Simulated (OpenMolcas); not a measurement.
**Re⁴⁺ among point charges: CASSCF and CASPT2 levels and susceptibility**

How does a field of 5 point charges split the states of Re⁴⁺, and what χT follows?

Method: state-averaged CASSCF and CASPT2, spin-orbit coupling by RASSI with atomic mean-field integrals. Code: OpenMolcas 26.06.

### 1 What is computed

* Species: Re⁴⁺ (rhenium, Z = 75, 71 electrons)
* Basis: ANO-RCC-VTZP [8s7p5d3f2g1h], 104 functions
* Scalar Hamiltonian: DKH2, point nucleus
* Inactive shells: 1s 2s 2p 3s 3p 3d 4s 4p 4d 4f 5s 5p
* Active space: 3 electrons in 5 orbitals (5d)
* Some configurations of this space: 5d3
* Orbitals: optimised for each spin and parity, averaged over all roots

The outer shells:

5d3
```
5d [↑ ][↑ ][↑ ][  ][  ]
```

The ion sits among 5 point charges of -2 e arranged as a square pyramid (C4v), 2.27 Å from the ion, with the axial distance 1.952 Å.

Each step is its own input file, run in one work folder so that later steps find the files of earlier ones. Labels, J, g values, rates, χT and fits are worked out afterwards by a script from the matrices that RASSI stores.

### 2 Basis and integrals

a.inp reads:

```
&GATEWAY
Coord
1

Re 0.0 0.0 0.0
Basis=ANO-RCC-VTZP
Group=NoSym
NoMove
AngMom=0.0 0.0 0.0
AMFI
XField
5 Angstrom 0
2.270000 0.000000 0.000000 -2.000000
0.000000 2.270000 0.000000 -2.000000
-2.270000 0.000000 0.000000 -2.000000
0.000000 -2.270000 0.000000 -2.000000
0.000000 0.000000 1.952200 -2.000000
&SEWARD
```

What it wrote:

```text
Basis set label: RE.ANO-RCC...8S7P5D3F2G1H.

      Electronic valence basis set:
      ------------------
      Associated Effective Charge  75.000000 au
      Associated Actual Charge     75.000000 au
      Nuclear Model: Point charge

      Shell  nPrim  nBasis  Cartesian Spherical Contaminant
         s      24       8        X
         p      21       7        X
         d      15       5                 X
         f      11       3                 X
         g       4       2                 X
         h       2       1                 X
                  Relativistic Douglas-Kroll-Hess integrals:
                    - DKH order of Hamiltonian: 2
                    - DKH order of Properties : 0
                  Atomic mean-field integrals
```

### 3 Reference wave functions, quartets, 10 roots

a.inp reads:

```
&RASSCF
FileOrb=start.orb
Symmetry=1
Spin=4
nActEl=3 0 0
Inactive=34
Ras2=5
CIRoot=10 10 1
SDav=10
CIMx=300
Iter=120 100
PrWF=0.3
OrbListing=Nothing
MaxOrb=0
>>> COPY $Project.JobIph JOB001
```

start.orb holds the contracted functions of the basis, ordered by shell, or the orbitals of the step before.

What it wrote, shortened:

```text
[...]
      Number of active orbitals                  5
[...]
      Spin quantum number                      1.5
[...]
      Active orbitals                            5
[...]
      Number of CSFs                            10
      Number of root(s) required                10
[...]
      Convergence after 11 iterations
[...]
      Natural orbitals and occupation numbers for root  1
      sym 1:   1.000000   0.000000  -0.000000   1.000000   1.000000
      Natural orbitals and occupation numbers for root  2
      sym 1:   0.948973   0.051027   1.000000   0.948973   0.051027
      Natural orbitals and occupation numbers for root  3
      sym 1:   0.051027   0.051027   1.000000   0.948973   0.948973
::    RASSCF root number  1 Total energy: -16683.07462515
::    RASSCF root number  2 Total energy: -16683.06993423
::    RASSCF root number  3 Total energy: -16683.06993423
[...]
::    RASSCF root number  7 Total energy: -16683.04043856
::    RASSCF root number  8 Total energy: -16683.00051270
::    RASSCF root number  9 Total energy: -16682.97692333
::    RASSCF root number 10 Total energy: -16682.97692333
```

### 4 Reference wave functions, doublets, 40 roots

a.inp reads:

```
&RASSCF
FileOrb=start.orb
Symmetry=1
Spin=2
nActEl=3 0 0
Inactive=34
Ras2=5
CIRoot=40 40 1
SDav=40
CIMx=300
Iter=120 100
PrWF=0.3
OrbListing=Nothing
MaxOrb=0
>>> COPY $Project.JobIph JOB002
```

What it wrote, shortened:

```text
[...]
      Number of active orbitals                  5
[...]
      Spin quantum number                      0.5
[...]
      Active orbitals                            5
[...]
      Number of CSFs                            40
      Number of root(s) required                40
[...]
      Convergence after  7 iterations
[...]
      Natural orbitals and occupation numbers for root  1
      sym 1:   0.188752   1.499170   0.384338   0.053089   0.874651
      Natural orbitals and occupation numbers for root  2
      sym 1:   0.188752   1.499170   0.384338   0.053089   0.874651
      Natural orbitals and occupation numbers for root  3
      sym 1:   0.944045   0.944045   0.279939   0.057388   0.774582
::    RASSCF root number  1 Total energy: -16683.01073776
::    RASSCF root number  2 Total energy: -16683.01073776
::    RASSCF root number  3 Total energy: -16683.00820245
[...]
::    RASSCF root number 27 Total energy: -16682.93013782
::    RASSCF root number 28 Total energy: -16682.93013782
::    RASSCF root number 29 Total energy: -16682.91897188
::    RASSCF root number 30 Total energy: -16682.91487743
```

### 5 State interaction with spin-orbit coupling

a.inp reads:

```
&RASSI
NrOfJobIphs=2 10 40
1 2 3 4 5 6 7 8 9 10
1 2 3 4 5 6 7 8 9 10 11 12 13 14 15 16 17 18 19 20 21 22 23 24 25 26 27
28 29 30 31 32 33 34 35 36 37 38 39 40
IphNames
JOB001
JOB002
EJob
SpinOrbit
DIPRint=1.0
SOCoupling=1000.0
Subsets=2
Property=9
'ANGMOM' 1 'ANGMOM' 2 'ANGMOM' 3 'MLTPL  1' 1 'MLTPL  1' 2 'MLTPL  1' 3
'AMFI' 1 'AMFI' 2 'AMFI' 3
SOProperty=3
'ANGMOM' 1 'ANGMOM' 2 'ANGMOM' 3
```

What it wrote:

```text
SPIN-FREE ENERGIES:
  (Shifted by EMIN (a.u.) =     -16683.0746251508)

 SF State       Relative EMIN(au)   Rel lowest level(eV)    D:o, cm**(-1)      L_eff

     1             0.0000000000        0.0000000000              0.0000         2.9
     2             0.0046909180        0.1276463808           1029.5375         2.9
     3             0.0046909180        0.1276463808           1029.5375         2.9
     4             0.0127717570        0.3475372128           2803.0767         2.4
     5             0.0301863855        0.8214133949           6625.1458         2.9
     6             0.0341865882        0.9302644562           7503.0888         2.9
     7             0.0341865882        0.9302644562           7503.0888         2.9
    11             0.0638873928        1.7384645218          14021.6620         3.1
    12             0.0638873928        1.7384645218          14021.6620         3.1
    13             0.0664227029        1.8074538232          14578.0982         4.1
    14             0.0670274597        1.8239100950          14710.8270         4.3
    15             0.0675248016        1.8374434565          14819.9809         4.1
    16             0.0675248016        1.8374434565          14819.9809         4.1
    17             0.0687258151        1.8701246987          15083.5729         3.9
     8             0.0741124549        2.0167026373          16265.8037         1.9
    18             0.0755690028        2.0563373225          16585.4790         4.0
    19             0.0757834150        2.0621717777          16632.5371         3.8
    20             0.0757882166        2.0623024350          16633.5909         4.0
    21             0.0757882166        2.0623024350          16633.5909         4.0
    22             0.0796282188        2.1667942165          17476.3740         4.1
    23             0.0796492331        2.1673660465          17480.9861         4.0
    24             0.0911564975        2.4804946622          20006.5387         3.2
    25             0.0929619008        2.5296221878          20402.7789         3.7
    26             0.0929619008        2.5296221878          20402.7789         3.7
     9             0.0977018175        2.6586018939          21443.0704         1.2
    10             0.0977018175        2.6586018939          21443.0704         1.2
    27             0.1005617670        2.7364250826          22070.7567         2.0
    28             0.1079367479        2.9371085382          23689.3780         3.7
    29             0.1089722549        2.9652861179          23916.6455         3.1
    30             0.1105560464        3.0083832804          24264.2475         4.5
    31             0.1105560464        3.0083832804          24264.2475         4.5
    32             0.1117972053        3.0421569343          24536.6504         3.9
    33             0.1177370425        3.2037881390          25840.2940         3.7
    34             0.1177370425        3.2037881390          25840.2940         3.7
    35             0.1230130303        3.3473550804          26998.2395         4.8
    36             0.1359640246        3.6997695881          29840.6542         3.7
    37             0.1444873269        3.9317004590          31711.3028         3.7
    38             0.1444873269        3.9317004590          31711.3028         3.7
    39             0.1556532749        4.2355413824          34161.9451         2.9
    40             0.1597477206        4.3469569262          35060.5721         3.0
Eigenvalues of complex Hamiltonian:
   -----------------------------------
  (Shifted by EMIN (a.u.) =     -16683.0746251508)

 SO State       Relative EMIN(au)   Rel lowest level(eV)    D:o, cm**(-1)     J-value

     1            -0.0349522435        0.0000000000              0.0000         0.9
     2            -0.0349522435        0.0000000000              0.0000         0.9
     3            -0.0265450206        0.2287721919           1845.1722         1.5
     4            -0.0265450206        0.2287721919           1845.1722         1.5
     5            -0.0145455007        0.5552957608           4478.7624         1.8
     6            -0.0145455007        0.5552957608           4478.7624         1.8
     7            -0.0080725839        0.7314328000           5899.4034         2.2
     8            -0.0080725839        0.7314328000           5899.4034         2.2
     9            -0.0040251599        0.8415688189           6787.7103         1.7
    10            -0.0040251599        0.8415688189           6787.7103         1.7
    11             0.0037504448        1.0531538010           8494.2583         3.0
    12             0.0037504448        1.0531538010           8494.2583         3.0
    13             0.0057649169        1.1079703809           8936.3838         2.6
    14             0.0057649169        1.1079703809           8936.3838         2.6
    15             0.0126890960        1.2963868910          10456.0654         2.6
    16             0.0126890960        1.2963868910          10456.0654         2.6
    17             0.0151349248        1.3629412845          10992.8628         2.6
    18             0.0151349248        1.3629412845          10992.8628         2.6
    19             0.0238606116        1.6003793167          12907.9297         3.0
    20             0.0238606116        1.6003793167          12907.9297         3.0
    21             0.0289627100        1.7392144868          14027.7109         3.5
    22             0.0289627100        1.7392144868          14027.7109         3.5
    23             0.0322764644        1.8293863387          14754.9959         3.0
    24             0.0322764644        1.8293863387          14754.9959         3.0
    25             0.0339690571        1.8754441325          15126.4771         3.6
    26             0.0339690571        1.8754441325          15126.4771         3.6
    27             0.0348583786        1.8996438027          15321.6606         2.5
    28             0.0348583786        1.8996438027          15321.6606         2.5
    29             0.0468017398        2.2246392166          17942.9253         1.9
    30             0.0468017398        2.2246392166          17942.9253         1.9
    31             0.0470340098        2.2309596062          17993.9027         3.0
    32             0.0470340098        2.2309596062          17993.9027         3.0
    33             0.0541933704        2.4257757328          19565.2008         1.8
    34             0.0541933704        2.4257757328          19565.2008         1.8
    35             0.0550143442        2.4481155686          19745.3837         3.4
    36             0.0550143442        2.4481155686          19745.3837         3.4
    37             0.0596994272        2.5756031726          20773.6406         2.8
    38             0.0596994272        2.5756031726          20773.6406         2.8
    39             0.0605128108        2.5977364675          20952.1576         3.4
    40             0.0605128108        2.5977364675          20952.1576         3.4
    41             0.0609397291        2.6093535044          21045.8553         3.3
Weights of the five most important spin-orbit-free states for each spin-orbit state.

 SO State  Total energy (au)           Spin-free states, spin, and weights
 -------------------------------------------------------------------------------------------------------
    1        -0.034952       2 1.5  0.2633    3 1.5  0.2633    1 1.5  0.2516    5 1.5  0.0285   29 0.5  0.0285
    2        -0.034952       2 1.5  0.2633    3 1.5  0.2633    1 1.5  0.2516    5 1.5  0.0285   29 0.5  0.0285
    3        -0.026545       1 1.5  0.3898    4 1.5  0.1210    5 1.5  0.0939    3 1.5  0.0932    2 1.5  0.0932
    4        -0.026545       1 1.5  0.3898    4 1.5  0.1210    5 1.5  0.0939    3 1.5  0.0932    2 1.5  0.0932
    5        -0.014546       2 1.5  0.3514    3 1.5  0.3514    1 1.5  0.1197    4 1.5  0.0701    7 1.5  0.0320
    6        -0.014546       2 1.5  0.3514    3 1.5  0.3514    1 1.5  0.1197    4 1.5  0.0701    7 1.5  0.0320
    7        -0.008073       1 1.5  0.2696    4 1.5  0.2597    2 1.5  0.1191    3 1.5  0.1191    6 1.5  0.0679
    8        -0.008073       1 1.5  0.2696    4 1.5  0.2597    2 1.5  0.1191    3 1.5  0.1191    6 1.5  0.0679
    9        -0.004025       4 1.5  0.4028    5 1.5  0.1059    7 1.5  0.1041    6 1.5  0.1041    3 1.5  0.0644
   10        -0.004025       4 1.5  0.4028    5 1.5  0.1059    7 1.5  0.1041    6 1.5  0.1041    3 1.5  0.0644
   11         0.003750       1 1.5  0.4481    3 1.5  0.1327    2 1.5  0.1327    4 1.5  0.1031    5 1.5  0.0383
   12         0.003750       1 1.5  0.4481    3 1.5  0.1327    2 1.5  0.1327    4 1.5  0.1031    5 1.5  0.0383
```

These steps took 30 s in all on 1 thread, shared host.

Spin-free states:

```csv
state,degeneracy,E (cm-1),free-ion L (%)
quartet,1,0,F (100)
quartet,2,1030,F (96)
quartet,1,2803,F (63)
quartet,1,6625,F (100)
quartet,2,7503,F (97)
doublet,2,14022,G (35)
doublet,1,14578,G (62)
doublet,1,14711,H (55)
doublet,2,14820,G (60)
doublet,1,15084,G (78)
quartet,1,16266,P (63)
doublet,1,16585,G (73)
doublet,1,16633,G (88)
doublet,2,16634,G (43)
doublet,1,17476,H (49)
doublet,1,17481,H (58)
doublet,1,20007,D (54)
doublet,2,20403,H (39)
quartet,2,21443,P (93)
doublet,1,22071,P (77)
doublet,1,23689,H (45)
doublet,1,23917,D (65)
doublet,2,24264,H (72)
doublet,1,24537,H (47)
```

With spin-orbit coupling:

| E (cm-1) | Degeneracy | 2S+1 | g |
| --- | --- | --- | --- |
| 0.0 | 2 | 4 | 0.36 1.17 1.17 |
| 1845 | 2 | 4 | 0.78 0.78 1.11 |
| 4479 | 2 | 4 | 0.71 2.98 2.98 |
| 5899 | 2 | 4 | 1.44 3.14 3.14 |
| 6788 | 2 | 4 | 0.95 1.24 1.24 |
| 8494 | 2 | 4 | 0.23 4.39 4.39 |
| 8936 | 2 | 4 | 2.09 3.37 3.37 |
| 10456 | 2 | 4 | 0.23 1.90 1.90 |
| 10993 | 2 | 4 | 2.00 2.55 2.55 |
| 12908 | 2 | 4 | 2.17 2.17 3.58 |
| 14028 | 2 | 4 | 0.20 2.83 2.83 |
| 14755 | 2 | 4 | 1.67 3.25 3.25 |
| 15126 | 2 | 4 | 3.57 3.57 3.94 |
| 15322 | 2 | 4 | 3.48 3.48 5.41 |
| 17943 | 2 | 2 | 0.32 0.32 3.30 |
| 17994 | 2 | 2 | 1.02 2.82 2.82 |
| 19565 | 2 | 2 | 1.63 2.08 2.08 |
| 19745 | 2 | 2 | 2.23 2.23 2.42 |
| 20774 | 2 | 2 | 1.60 1.60 1.97 |
| 20952 | 2 | 2 | 0.12 1.19 1.19 |
| 21046 | 2 | 2 | 2.22 3.63 3.63 |
| 22182 | 2 | 2 | 0.72 2.31 2.31 |
| 22632 | 2 | 2 | 0.73 0.73 1.50 |
| 23319 | 2 | 2 | 0.57 0.57 1.76 |

The table of states holds 24 of 37 computed; the rest, higher up, is left out. Principal g values are given for doublets only; a zero marks a field direction without first-order Zeeman splitting.

Powder χT (cm³ K/mol): 0.09 at 2 K, 0.09 at 5 K, 0.09 at 10 K, 0.09 at 20 K, 0.09 at 50 K, 0.10 at 100 K, 0.10 at 150 K, 0.11 at 200 K, 0.11 at 250 K, 0.12 at 300 K.

Orbitals of the lowest block (energies include the constant potential of the surroundings):

```csv
shell,space,energy (hartree),mean occupation,⟨r²⟩ (bohr²)
1s,inactive,-2642.2076,2.000,0.000416
2s,inactive,-463.1112,2.000,0.00679
2p,inactive,-405.7595,6.000,0.00563
3s,inactive,-109.0103,2.000,0.0443
3p,inactive,-91.6832,6.000,0.0450
3d,inactive,-71.1799,10.000,0.0377
4s,inactive,-23.4006,2.000,0.220
4p,inactive,-17.5822,6.000,0.248
4d,inactive,-9.9717,10.000,0.290
4f,inactive,-1.4990,14.000,0.401
5s,inactive,-2.9469,2.000,1.22
5p,inactive,-1.3309,6.000,1.59
5d,RAS2,,3.000,3.18
```

[end of part 1 of 2]
